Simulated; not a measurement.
# Y2C: properties at the relaxed cell, part 2 of 3

Aim: for Y2C, measure the bulk modulus from energies at several volumes.

DFT PBE, scalar-relativistic, plane waves, PAW. Earlier steps stand in the parts before.

## Step 4: Volume × 0.94

The input, input.yaml:

```yaml
crystal:
  lattice:
    - [1.7707106094, 1.022320247, 5.9871413253]
    - [-1.7707106094, 1.022320247, 5.9871413253]
    - [0.0, -2.044640494, 5.9871413253]
  atoms:
    - { symbol: "Y", position: [0.2592242067, 0.2592242067, 0.2592242067] }
    - { symbol: "Y", position: [0.7407757933, 0.7407757933, 0.7407757933] }
    - { symbol: C, position: [0.0, 0.0, 0.0] }
basis:
  ecutwfc: 420
kpoints:
  mp_grid: { grid: [15, 15, 15] }
hamiltonian:
  xc: pbe
scf:
  occupations: { method: gaussian, width: 0.1 }
output:
  forces: true
  stress: true
  eigenvalues: true
relax:
  adjacent_minimum: "off"
  f_tol: 0.01
  max_steps: 30
  cell: { stress_tol: 0.1, fix: [volume] }
```

Started as:

```sh
$ dft run input.yaml --threads 1 --pin off --max-ram 2560MiB --backend cpu --events-out ev --progress --plain --runs-dir out
```

The program printed:

```text
Warning: RAYON_NUM_THREADS=1 ignored (pool sized by the plan → 1); use --threads N
basis.fft_grid_basis auto: the FFT boxes are laid along the combinations [[1, 0, -1], [0, 1, -1], [0, 0, 1]] of the cell's own vectors, 3.541, 3.541 and 6.327 Å long. The dense box has 24×24×45 points. Along the cell's own vectors, as sized, it would have 45×45×45, 3.52 times as many. Of the 12 symmetry operations that the crystal satisfies within crystal.symmetry.tolerance (time reversal apart; of a slab, those that keep its plane) the dense box along the cell's own vectors carries 12, and the one as laid loses 8 of those. basis.fft_grid_basis: typed keeps the cell's own vectors: state it where this run's energies or levels are differenced outside the engine with another run's, or held beside a run that keeps those vectors.
Engine: dft, x86_64-unknown-linux-gnu
Pseudopotentials: kind: paw
Pseudopotential: Y, paw, valence charge 11, recommended cutoff 420 eV (normal), Y.paw
Pseudopotential: C, paw, valence charge 4, recommended cutoff 420 eV (normal), C.paw
Functional definition: PBE
  parameter kappa = 0.804
  parameter beta = 0.06672455060314922
  exchange = pbe_x(kappa = kappa, mu = beta*pi^2/3)
  correlation = pbe_c(beta = beta)
Crystal: 3 atoms, lattice volume = 65.029 Å³
Basis set: ecut = 420 eV, 1251 PW (Γ), FFT grids on a1−a3, a2−a3, a3, exchange–correlation on 48×48×90 points (8 copies of the dense FFT grid, shifted against one another)
Bands: 17, of which v1, the nominal top of the filled ones, is band 13 counted from 1 (12 counted from 0)
Symmetry: 12 space group operations
Space group: R-3m (ITA 166), of the structure as read, at distance tolerance 4.0e-5 Å
k-points: 344 of 3375
Non-local potential: Y, projectors of the file, l = 0: 3, l = 1: 2, l = 2: 2, l = 3: 1
Non-local potential: C, projectors of the file, l = 0: 2, l = 1: 2, l = 2: 1
PAW form: soft (Blöchl's): semilocal exchange-correlation on the pseudo side does not see the compensation charge
PAW one-centre angular grid: Y, 590 points (default); XC on 64 Gauss nodes
PAW one-centre angular grid: C, 110 points (default); XC on 64 Gauss nodes
Initial density: superposition of atomic densities (neutral atoms: chi_scale 0, normalization atom), corrected by the library's trained network
Initial wavefunctions: pseudopotential atomic-orbital guess
Functional: x = pbe(κ = 0.804, μ = 0.2195149727645171), c = pbe(β = 0.06672455060314922)
SCF iter   1: F=—  HF=-7949.159393 eV  |F-HF|=—  |Δ(HF+E_count)|=         —  Δρ=2.09e-3  dr2=2.76e-3  ethr=1.77e-3  ⟨swp⟩=4.6  Hψ=26063  notcnv=0
preconditioner: auto → Kerker (q_TF=auto, 2.342 Å⁻¹)  [metal: Δε(μ)=0.003 eV  Ē_g=5.116 eV  σ=0.100 eV  W_gap=0.02  n_scr=16 (ndim 8)  ℏωp=14.6 eV  f_vac=0.000  D(μ)=3.11/eV (n_scr^D=28)]
SCF iter   2: F=—  HF=-7949.157941 eV  |F-HF|=—  |Δ(HF+E_count)|=   1.45e-3  Δρ=1.11e-3  dr2=5.64e-4  ethr=1.06e-5  ⟨swp⟩=2.1  Hψ=11771  notcnv=0
SCF iter   3: F=—  HF=-7949.158263 eV  |F-HF|=—  |Δ(HF+E_count)|=   3.22e-4  Δρ=4.23e-4  dr2=1.18e-4  ethr=2.17e-6  ⟨swp⟩=2.4  Hψ=7543  notcnv=0
SCF iter   4: F=—  HF=-7949.158323 eV  |F-HF|=—  |Δ(HF+E_count)|=   6.01e-5  Δρ=9.03e-5  dr2=7.31e-6  ethr=4.54e-7  ⟨swp⟩=2.2  Hψ=7199  notcnv=0
SCF iter   5: F=—  HF=-7949.158320 eV  |F-HF|=—  |Δ(HF+E_count)|=   2.60e-6  Δρ=2.23e-5  dr2=3.06e-7  ethr=2.81e-8  ⟨swp⟩=2.5  Hψ=7406  notcnv=0
SCF iter   6: F=-7949.158320 eV  HF=-7949.158320 eV  |F-HF|=1.39e-8  |Δ(HF+E_count)|=   9.65e-8  Δρ=5.72e-6  dr2=3.11e-8  ethr=3.85e-10  ⟨swp⟩=4.8  Hψ=23589  notcnv=0
SCF 1 converged in 6 iterations: F = -7949.158320 eV  dr2 = 3.11e-8
relax step   1: F+E_penalty+E_count = -7949.15832029 eV  Δ(F+E_penalty+E_count) = +0.000e0 eV  max|allowed force component| = 2.562e-1 eV/Å  Δτ_max = 0.0000 Å  P = +4.818 GPa  Ω = 65.029 Å³  fix = [volume]  reactions: volume +4.818 GPa  (6 SCF iters, dr2 threshold 1.00e-7 eV, accepted)
Initial density: handed on by an earlier stage of this run
Initial wavefunctions: those handed on with the density
iter 1 solved again at ethr=9.44e-4 eV; its pass at ethr=3.10e-3 eV (dr2=2.45e-1 eV) is discarded
SCF iter   1: F=—  HF=-7949.132578 eV  |F-HF|=—  |Δ(HF+E_count)|=         —  Δρ=1.17e-2  dr2=2.48e-1  ethr=9.44e-4  ⟨swp⟩=1.0  Hψ=36688  notcnv=0
preconditioner: auto → Kerker (q_TF=auto, 2.342 Å⁻¹)  [metal: Δε(μ)=0.004 eV  Ē_g=4.834 eV  σ=0.100 eV  W_gap=0.02  n_scr=16 (ndim 8)  ℏωp=14.6 eV  f_vac=0.000  D(μ)=3.00/eV (n_scr^D=28)]
SCF iter   2: F=—  HF=-7949.098344 eV  |F-HF|=—  |Δ(HF+E_count)|=   3.42e-2  Δρ=3.87e-3  dr2=3.45e-2  ethr=9.44e-4  ⟨swp⟩=2.0  Hψ=8238  notcnv=0
SCF iter   3: F=—  HF=-7949.092753 eV  |F-HF|=—  |Δ(HF+E_count)|=   5.59e-3  Δρ=1.91e-3  dr2=1.18e-2  ethr=1.33e-4  ⟨swp⟩=1.0  Hψ=6544  notcnv=0
SCF iter   4: F=—  HF=-7949.089947 eV  |F-HF|=—  |Δ(HF+E_count)|=   2.81e-3  Δρ=4.70e-4  dr2=1.78e-4  ethr=4.53e-5  ⟨swp⟩=2.4  Hψ=8151  notcnv=0
SCF iter   5: F=—  HF=-7949.089907 eV  |F-HF|=—  |Δ(HF+E_count)|=   4.00e-5  Δρ=7.82e-5  dr2=6.25e-6  ethr=6.84e-7  ⟨swp⟩=2.5  Hψ=9592  notcnv=0
SCF iter   6: F=—  HF=-7949.089908 eV  |F-HF|=—  |Δ(HF+E_count)|=   4.22e-7  Δρ=1.92e-5  dr2=3.05e-7  ethr=2.40e-8  ⟨swp⟩=2.7  Hψ=9457  notcnv=0
SCF iter   7: F=-7949.089908 eV  HF=-7949.089908 eV  |F-HF|=1.69e-9  |Δ(HF+E_count)|=   4.54e-8  Δρ=4.59e-6  dr2=1.86e-8  ethr=1.15e-9  ⟨swp⟩=5.1  Hψ=23492  notcnv=0
SCF 2 converged in 7 iterations: F = -7949.089908 eV  dr2 = 1.86e-8
relax step   2: F+E_penalty+E_count = -7949.08990760 eV  Δ(F+E_penalty+E_count) = +6.841e-2 eV  max|allowed force component| = 1.124e0 eV/Å  Δτ_max = 0.0765 Å  P = +1.923 GPa  Ω = 65.029 Å³  energy of the carried Pulay correction = +1.113e-15 eV  fix = [volume]  (7 SCF iters, dr2 threshold 3.00e-7 eV, rejected (line search))
Basis set: ecut = 420 eV, 1249 PW (Γ), FFT grids on a1−a3, a2−a3, a3, exchange–correlation on 48×48×90 points (8 copies of the dense FFT grid, shifted against one another)
iter 1 solved again at ethr=5.13e-4 eV; its pass at ethr=3.10e-3 eV (dr2=1.33e-1 eV) is discarded
SCF iter   1: F=—  HF=-7949.186789 eV  |F-HF|=—  |Δ(HF+E_count)|=         —  Δρ=8.50e-3  dr2=1.33e-1  ethr=5.13e-4  ⟨swp⟩=1.0  Hψ=36589  notcnv=0
preconditioner: auto → Kerker (q_TF=auto, 2.342 Å⁻¹)  [metal: Δε(μ)=0.009 eV  Ē_g=5.224 eV  σ=0.100 eV  W_gap=0.05  n_scr=16 (ndim 8)  ℏωp=14.6 eV  f_vac=0.000  D(μ)=3.08/eV (n_scr^D=28)]
SCF iter   2: F=—  HF=-7949.167768 eV  |F-HF|=—  |Δ(HF+E_count)|=   1.90e-2  Δρ=3.08e-3  dr2=2.49e-2  ethr=5.11e-4  ⟨swp⟩=2.0  Hψ=6850  notcnv=0
SCF iter   3: F=—  HF=-7949.163499 eV  |F-HF|=—  |Δ(HF+E_count)|=   4.27e-3  Δρ=1.28e-3  dr2=5.97e-3  ethr=9.59e-5  ⟨swp⟩=1.1  Hψ=5870  notcnv=0
SCF iter   4: F=—  HF=-7949.162200 eV  |F-HF|=—  |Δ(HF+E_count)|=   1.30e-3  Δρ=3.45e-4  dr2=7.04e-5  ethr=2.30e-5  ⟨swp⟩=2.4  Hψ=7836  notcnv=0
SCF iter   5: F=—  HF=-7949.162185 eV  |F-HF|=—  |Δ(HF+E_count)|=   1.44e-5  Δρ=7.83e-5  dr2=5.88e-6  ethr=2.71e-7  ⟨swp⟩=2.0  Hψ=8132  notcnv=0
SCF iter   6: F=—  HF=-7949.162185 eV  |F-HF|=—  |Δ(HF+E_count)|=   3.69e-8  Δρ=1.92e-5  dr2=3.66e-7  ethr=2.26e-8  ⟨swp⟩=2.0  Hψ=7460  notcnv=0
SCF iter   7: F=—  HF=-7949.162186 eV  |F-HF|=—  |Δ(HF+E_count)|=   3.05e-7  Δρ=3.51e-6  dr2=1.10e-8  ethr=1.41e-9  ⟨swp⟩=2.0  Hψ=7447  notcnv=0
SCF iter   8: F=—  HF=-7949.162186 eV  |F-HF|=—  |Δ(HF+E_count)|=   2.05e-9  Δρ=8.69e-7  dr2=7.27e-10  ethr=4.21e-11  ⟨swp⟩=2.5  Hψ=9800  notcnv=0
SCF iter   9: F=-7949.162186 eV  HF=-7949.162186 eV  |F-HF|=1.82e-12  |Δ(HF+E_count)|=  4.82e-11  Δρ=1.35e-7  dr2=1.33e-11  ethr=1.00e-12  ⟨swp⟩=4.1  Hψ=18593  notcnv=0
the search or the solves at the SCF's close seem to have found levels that the self-consistency loop had missed (the run counts 2). By its estimate they hold under 1e-12 electrons; where the run keeps them, the occupations were computed again with them
SCF 3 converged in 9 iterations: F = -7949.162186 eV  dr2 = 1.33e-11
relax step   3: F+E_penalty+E_count = -7949.16218550 eV  Δ(F+E_penalty+E_count) = -3.865e-3 eV  max|allowed force component| = 9.967e-3 eV/Å  Δτ_max = 0.0169 Å  P = +4.146 GPa  Ω = 65.029 Å³  energy of the carried Pulay correction = -4.970e-18 eV  fix = [volume]  reactions: volume +4.146 GPa  (9 SCF iters, accepted)
Initial wavefunctions: pseudopotential atomic-orbital guess (no wavefunctions were taken with the density)
iter 1 solved again at ethr=4.46e-7 eV; its pass at ethr=3.10e-3 eV (dr2=1.16e-4 eV) is discarded
SCF iter   1: F=—  HF=-7949.162192 eV  |F-HF|=—  |Δ(HF+E_count)|=         —  Δρ=8.04e-6  dr2=5.03e-9  ethr=4.46e-7  ⟨swp⟩=3.1  Hψ=40565  notcnv=0
eigensolver tolerance schedule: the retry pair's looser diagonalisation over-reported the residual by 23074.91 of it (diagonalisation noise at an unbounded share of the residual, at the tolerance the schedule requests for it); recorded, not acted on — ethr = c·dr2/N_el stays at c = 1.0e-1
preconditioner: auto → Kerker (q_TF=auto, 2.342 Å⁻¹)  [metal: Δε(μ)=0.004 eV  Ē_g=5.105 eV  σ=0.100 eV  W_gap=0.02  n_scr=16 (ndim 8)  ℏωp=14.6 eV  f_vac=0.000  D(μ)=3.12/eV (n_scr^D=28)]
SCF iter   2: F=—  HF=-7949.162188 eV  |F-HF|=—  |Δ(HF+E_count)|=   3.50e-6  Δρ=4.24e-6  dr2=1.38e-9  ethr=1.93e-11  ⟨swp⟩=2.9  Hψ=13338  notcnv=0
SCF iter   3: F=—  HF=-7949.162188 eV  |F-HF|=—  |Δ(HF+E_count)|=   1.27e-8  Δρ=1.94e-6  dr2=2.93e-10  ethr=5.30e-12  ⟨swp⟩=2.0  Hψ=7456  notcnv=0
SCF iter   4: F=-7949.162188 eV  HF=-7949.162188 eV  |F-HF|=9.09e-13  |Δ(HF+E_count)|=   3.21e-9  Δρ=1.02e-7  dr2=5.36e-12  ethr=1.00e-12  ⟨swp⟩=4.9  Hψ=22099  notcnv=0
SCF 4 converged in 4 iterations: F = -7949.162188 eV  dr2 = 5.36e-12
relax step   4: F+E_penalty+E_count = -7949.16218848 eV  Δ(F+E_penalty+E_count) = -2.976e-6 eV  max|allowed force component| = 9.956e-3 eV/Å  Δτ_max = 0.0000 Å  P = +4.146 GPa  Ω = 65.029 Å³  fix = [volume]  reactions: volume +4.146 GPa  stress off target by 4.17e-2 GPa on what of the cell is left free  SCF on the basis re-selected at this cell (its energy is not comparable with the rows above)  (4 SCF iters)
basis re-selected at this cell: Δ(F+E_penalty+E_count) = -2.976e-6 eV, ΔP = +0.000 GPa vs the last step (what re-selecting the basis moved, of the pressure what is left beyond the Pulay correction that the steps carried, after the strain that the cell walked since its last selection, with what the two solves' SCF thresholds leave and, on support functions, any second-order correction that the steps lacked; it is no measure of the basis error at this ecutwfc). This SCF's stress stands 4.17e-2 GPa from its target on what of the cell is left free (relax.cell.stress_tol is 1.00e-1 GPa) and its largest allowed force component is 9.96e-3 eV/Å (relax.f_tol is 1.00e-2 eV/Å): within both
SCF converged after 4 iterations
Free energy (F): -7949.162188 eV
Harris-Foulkes:  -7949.162188 eV  (|F-HF|=9.09e-13)
Internal energy: -7949.146588 eV  (E = F + TS)
E sigma→0 (E₀):  -7949.154388 eV
Entropy (-TS):   -0.015601 eV (-5.200 meV/atom)
Fermi energy:    10.267546 eV
--- Per-component energies (eV) ---
  E_band       = -192.750682
  E_kinetic    = 701.238919
  E_local      = -1357.600305  (includes V_loc(G=0)·N_el)
  E_nonlocal   = 126.485066
  E_hartree    = 454.904910
  E_xc         = -396.594178
  E_vxc        = -460.192248  (∫ρ·V_xc dr)
  E_paw        = -5749.420984  (= ΣΔE_a)
  E_vpaw       = -112.491929  (= ΣTr[D̂ρ^β])
  E_aug_tail   = 0.000012  (compensation charges beyond the density's cutoff)
  E_ewald      = -1728.160028
  E_smearing   = -0.015601  (= −TS)
  E_closure    = 0.000000  (closes the sum)
  Σ components = -7949.162188   (vs F -7949.162188, Δ=0.00e0)
--- Forces (eV/Å), atoms counted from 1 ---
  atom   1  Y      0.00000000    -0.00000000     0.00995584
  atom   2  Y     -0.00000000     0.00000000    -0.00995584
  atom   3  C      0.00000000     0.00000000    -0.00000000
  max |Σ_I F_I| component: 5.26e-31 eV/Å
--- Stress (GPa, compression-positive) ---
        4.125284       0.000000      -0.000000
        0.000000       4.125284       0.000000
       -0.000000       0.000000       4.187880
  P = ⅓ Tr σ = 4.1461 GPa (41.461 kbar)
--- Band table (eV; the first three rows and the last of 344) ---
  k-point 0: bands = ["-31.5745", "-31.4884", "-12.0085", "-11.3897", "-11.3897", "-11.3121", "-11.3121", "-11.2946", "1.0517", "6.8345", "8.3658", "8.9626", "8.9626", "12.4753", "12.4943", "12.4943", "14.3761"]
  k-point 1: bands = ["-31.5713", "-31.4869", "-11.9989", "-11.4172", "-11.3966", "-11.3362", "-11.3161", "-11.2952", "1.0938", "6.9217", "8.1544", "8.9841", "9.1575", "12.3160", "12.5255", "12.5576", "13.7272"]
  k-point 2: bands = ["-31.5620", "-31.4829", "-11.9720", "-11.4911", "-11.4160", "-11.4022", "-11.3277", "-11.3012", "1.2073", "7.1698", "7.8444", "9.0383", "9.4072", "11.8898", "12.6719", "12.7377", "13.0271"]
  k-point 343: bands = ["-31.5585", "-31.4999", "-11.8578", "-11.4777", "-11.3880", "-11.3859", "-11.3416", "-11.3271", "1.2344", "6.3377", "8.9068", "9.0457", "9.6173", "11.2874", "12.3930", "12.7921", "13.8376"]
--- Relaxed structure (3 steps of the walk, 2 accepted, 1 SCFs on fresh bases) ---
  F+E_penalty+E_count = -7949.16218848 eV   max|allowed force component| = 9.956e-3 eV/Å   (the final SCF, on the basis selected at the relaxed cell)
  cell:  # Å, volume = 65.0287 Å³
    - [1.7739478286400234, 1.0241892563936692, 5.965309787480374]
    - [-1.7739478286400234, 1.0241892563936692, 5.965309787480374]
    - [-4.043339763202714e-19, -2.0483785127873397, 5.965309787480374]
  atoms:
    - { symbol: Y, position: [0.25828501902598017, 0.25828501902598017, 0.25828501902598017] }
    - { symbol: Y, position: [0.7417149809740198, 0.7417149809740198, 0.7417149809740198] }
    - { symbol: C, position: [-6.438700622342639e-20, -6.438700622342631e-20, -6.438700622342619e-20] }
```

Run time: 58 s. Hardware: 1 thread of an x86-64 CPU, shared host; peak memory 0.64 GiB.

Relaxation path:

```csv
step,energy from step 1 (eV/cell),largest force component (eV/Å),pressure (GPa),volume (Å³)
1,0.0000,0.2562,4.82,65.03
2,0.0684,1.1237,1.92,65.03
3,-0.0039,0.0100,4.15,65.03
4,-0.0039,0.0100,4.15,65.03
```

Step 1 is the start. Step 4 repeats the geometry before it on a plane-wave basis chosen anew for that cell, so its energy need not be comparable with the rows above. Step 2 was tried and not accepted.

Lengths and angles in the start's conventional setting:

|  | before | after | change |
| --- | --- | --- | --- |
| a (Å) | 3.541 | 3.548 | +0.2 % |
| b (Å) | 3.541 | 3.548 | +0.2 % |
| c (Å) | 17.961 | 17.896 | -0.4 % |
| volume (Å³/atom) | 21.68 | 21.68 | 0.0 % |
| shortest distance (Å) | 2.440 | 2.449 | +0.4 % |
| space group (0.01 Å) | R-3m | R-3m | same |

Forces and stress were held to the start's 12 operations: a distortion of lower symmetry was not tested.

## Step 5: The cell scaled to 1.06 of its volume

The input, input.yaml:

```yaml
crystal:
  lattice:
    - [1.8347895889, 1.0593162631, 6.2881105141]
    - [-1.8347895889, 1.0593162631, 6.2881105141]
    - [0.0, -2.1186325261, 6.2881105141]
  atoms:
    - { symbol: "Y", position: [0.2612151006, 0.2612151006, 0.2612151006] }
    - { symbol: "Y", position: [0.7387848994, 0.7387848994, 0.7387848994] }
    - { symbol: C, position: [0.0, 0.0, 0.0] }
basis:
  ecutwfc: 420
kpoints:
  mp_grid: { grid: [15, 15, 15] }
hamiltonian:
  xc: pbe
scf:
  occupations: { method: gaussian, width: 0.1 }
output:
  forces: true
  stress: true
  eigenvalues: true
relax:
  adjacent_minimum: "off"
  f_tol: 0.01
  max_steps: 30
  cell: { stress_tol: 0.1, fix: [volume] }
```

Started as:

```sh
$ dft run input.yaml --threads 1 --pin off --max-ram 2560MiB --backend cpu --events-out ev --progress --plain --runs-dir out
```

The program printed, shortened:

```text
[...]
relax step   5: F+E_penalty+E_count = -7949.17301120 eV  Δ(F+E_penalty+E_count) = -6.967e-6 eV  max|allowed force component| = 6.363e-4 eV/Å  Δτ_max = 0.0000 Å  P = -2.982 GPa  Ω = 73.330 Å³  fix = [volume]  reactions: volume -2.982 GPa  stress off target by 3.11e-3 GPa on what of the [...]
SCF converged after 4 iterations
Free energy (F): -7949.173011 eV
[...]
E sigma→0 (E₀):  -7949.164908 eV
[...]
  cell:  # Å, volume = 73.3303 Å³
    - [1.8292436982102833, 1.056114341591902, 6.326296828784622]
    - [-1.8292436982102833, 1.056114341591902, 6.326296828784622]
    - [3.7765503323039955e-34, -2.1122286831334995, 6.326296828793018]
  atoms:
    - { symbol: Y, position: [0.26234550567233156, 0.26234550567233156, 0.2623455056723316] }
    - { symbol: Y, position: [0.7376544943276685, 0.7376544943276685, 0.7376544943276686] }
    - { symbol: C, position: [-1.2261047413473694e-19, -1.2261047413473697e-19, -1.2261047413465191e-19] }
```

It took 68 s on 1 thread of an x86-64 CPU, shared host; peak memory 0.67 GiB.

## Step 6: Volume × 0.91

The input, input.yaml:

```yaml
crystal:
  lattice:
    - [1.7548716423, 1.0131756151, 5.9011616998]
    - [-1.7548716423, 1.0131756151, 5.9011616998]
    - [0.0, -2.0263512302, 5.9011616998]
  atoms:
    - { symbol: "Y", position: [0.258285019, 0.258285019, 0.258285019] }
    - { symbol: "Y", position: [0.741714981, 0.741714981, 0.741714981] }
    - { symbol: C, position: [0.0, 0.0, 0.0] }
basis:
  ecutwfc: 420
kpoints:
  mp_grid: { grid: [15, 15, 15] }
hamiltonian:
  xc: pbe
scf:
  occupations: { method: gaussian, width: 0.1 }
output:
  forces: true
  stress: true
  eigenvalues: true
relax:
  adjacent_minimum: "off"
  f_tol: 0.01
  max_steps: 30
  cell: { stress_tol: 0.1, fix: [volume] }
```

Started as:

```sh
$ dft run input.yaml --threads 1 --pin off --max-ram 2560MiB --backend cpu --events-out ev --progress --plain --runs-dir out
```

The program printed, shortened:

```text
[...]
relax step   5: F+E_penalty+E_count = -7949.09173098 eV  Δ(F+E_penalty+E_count) = +2.481e-6 eV  max|allowed force component| = 7.868e-4 eV/Å  Δτ_max = 0.0000 Å  P = +6.763 GPa  Ω = 62.953 Å³  fix = [volume]  reactions: volume +6.763 GPa  stress off target by 1.34e-2 GPa on what of the [...]
SCF converged after 4 iterations
Free energy (F): -7949.091731 eV
[...]
E sigma→0 (E₀):  -7949.084104 eV
[...]
  cell:  # Å, volume = 62.9534 Å³
    - [1.7570363991450957, 1.0144254380223918, 5.886629604048647]
    - [-1.7570363991450957, 1.0144254380223918, 5.886629604048647]
    - [2.5012478980072555e-34, -2.0288508760447836, 5.886629604048647]
  atoms:
    - { symbol: Y, position: [0.25742020580969815, 0.25742020580969815, 0.25742020580969815] }
    - { symbol: Y, position: [0.742579794190302, 0.742579794190302, 0.742579794190302] }
    - { symbol: C, position: [-2.4636173142354556e-37, -5.582766072370852e-38, -1.5109469607362704e-37] }
```

Run time: 59 s. Hardware: 1 thread of an x86-64 CPU, shared host; peak memory 0.63 GiB.

(Part 2 of 3 ends here.)
